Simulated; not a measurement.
# Ta2AlN3: the cost of one run

Method: DFT PBEsol, scalar-relativistic, plane waves, PAW.

The COD entry's cell or inner coordinates are ideal or old and differ from later refinements, so a difference from it is no clean test against experiment.

1 further run of the same task is left out (set aside as unsound or not needed).

## Step 1: The structure to begin with

It takes space group P6_3mc (No. 186, hexagonal). The conventional cell has a = 3.114 Å, b = 3.114 Å, c = 4.983 Å, α = 90.00°, β = 90.00°, γ = 120.00°. Around Al (site symmetry 3m) lie 4 N at 1.89 to 1.90 Å. N (site symmetry 3m) has 4 Al at 1.89 to 1.90 Å as nearest neighbours.

Structure file:

```
Al N
1.0
     3.11381    0.00000    0.00000
    -1.55691    2.69664    0.00000
     0.00000    0.00000    4.98334
Al N
2 2
Direct
  0.33333 0.66667 0.99900
  0.66667 0.33333 0.49900
  0.33333 0.66667 0.38100
  0.66667 0.33333 0.88100
```

This cell was relaxed beforehand with the same method: volume 10.46 Å³/atom, gap on the mesh 4.09 eV.

## Step 2: The 1/2 superlattice along [001]

m/n counts planes of the exchanged element. Cell and atoms relax; the formation energy counts from both relaxed end members (-452.9792 eV an atom, and -5093.3726 eV an atom for TaN).

The cell holds 4 Ta, 2 Al, 6 N: a = 3.257 Å, b = 3.257 Å, c = 15.636 Å, α = 90.00°, β = 90.00°, γ = 120.00°.

## Step 3: Relaxation

Input file input.yaml:

```yaml
crystal:
  lattice:
    - [3.2567278538, 0.0, 0.0]
    - [-1.6283639269, 2.8204090546, 0.0]
    - [0.0, 0.0, 15.6361732358]
  atoms:
    - { symbol: Ta, position: [0.3333333333, 0.6666666667, 0.333000764] }
    - { symbol: Al, position: [0.6666666667, 0.3333333333, 0.1663340974] }
    - { symbol: "N", position: [0.3333333333, 0.6666666667, 0.126999236] }
    - { symbol: "N", position: [0.6666666667, 0.3333333333, 0.2936659026] }
    - { symbol: Al, position: [0.3333333333, 0.6666666667, 0.6663340974] }
    - { symbol: Ta, position: [0.6666666667, 0.3333333333, 0.4996674307] }
    - { symbol: "N", position: [0.3333333333, 0.6666666667, 0.4603325693] }
    - { symbol: "N", position: [0.6666666667, 0.3333333333, 0.626999236] }
    - { symbol: Ta, position: [0.3333333333, 0.6666666667, 0.9996674307] }
    - { symbol: Ta, position: [0.6666666667, 0.3333333333, 0.833000764] }
    - { symbol: "N", position: [0.3333333333, 0.6666666667, 0.7936659026] }
    - { symbol: "N", position: [0.6666666667, 0.3333333333, 0.9603325693] }
basis:
  ecutwfc: 420
kpoints:
  mp_grid: { grid: [12, 12, 4] }
hamiltonian:
  xc: pbesol
scf:
  occupations: { method: gaussian, width: 0.1 }
output:
  forces: true
  stress: true
  eigenvalues: true
  populations: true
relax:
  adjacent_minimum: "off"
  f_tol: 0.01
  max_steps: 45
  cell: { stress_tol: 0.05 }
```

Command:

```console
> dft run input.yaml --threads 2 --pin off --max-ram 5120MiB --backend cpu --events-out ev --progress --plain --runs-dir out
```

Q: Estimate wall time and peak memory on 2 threads of Intel Xeon Platinum 8259CL at 2.50GHz (Skylake/Cascade Lake), shared host.

About 5.9 min, with a peak of 0.75 GiB.
